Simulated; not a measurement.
Crystal: KLuO3.

```xyz
5
Lattice="4.3756 0.0000 0.0000 0.0000 4.3756 0.0000 0.0000 0.0000 4.3756" Properties=species:S:1:pos:R:3 pbc="T T T"
Lu    2.1878    2.1878    2.1878
K     0.0000    0.0000    0.0000
O     0.0000    2.1878    2.1878
O     2.1878    0.0000    2.1878
O     2.1878    2.1878    0.0000
```

The cell comes from a database or a generator and needn't be the stable form of this composition.

```yaml
Program: an electronic-structure code
Task: relaxation of cell and atoms
Functional: r2SCAN
Dispersion: D4
Potentials_or_basis: built-in PAW
Cutoff: "500 eV (not typed: the program's choice for these potentials)"
k_mesh: 6 × 6 × 6
Occupations: fermi-dirac, width 0.05 eV
Spin: no spin polarisation
```

At the start: volume 16.76 Å³/atom.

Q: Where does the relaxation end?

A: It ends after 5 steps and the volume is 15.38 Å³/atom (-8.2 %); space group Pm-3m (No. 221, to 0.05 Å).

Step by step:
```csv
step,energy change (eV),largest force (eV/Å),volume (Å³)
1,0.0000,0.0000,83.78
2,-0.1417,0.0000,77.28
3,-0.1424,0.0000,76.86
4,-0.1424,0.0000,76.91
5,-0.1388,0.0000,76.91
```

Final structure:
```
Lu K O
1.0
     4.25262    0.00000    0.00000
     0.00000    4.25262    0.00000
     0.00000    0.00000    4.25262
Lu K O
1 1 3
Cartesian
  2.1263 2.1263 2.1263
  0.0000 0.0000 0.0000
  0.0000 2.1263 2.1263
  2.1263 0.0000 2.1263
  2.1263 2.1263 0.0000
```

Caveat: the plane-wave basis is chosen anew once the cell has moved, so the energies of steps on either side of that aren't comparable; pairwise dispersion overbinds metals, which lowers pressure and volume; the PAW data sets come from PBE, with cores solved anew for the run's functional, which leaves a small shift of forces and pressure.

Time and hardware: the r2SCAN+D4 cell relaxation behind this (5 atoms in its input) took 22 s of wall time on 2 threads of Arm Neoverse V2, with a peak memory of 0.53 GiB. Launch command: `dft run input.yaml --threads 2 --pin off --max-ram 5632MiB --backend cpu --events-out ev --progress --plain --runs-dir out`. The host was shared, and the program was a development build.
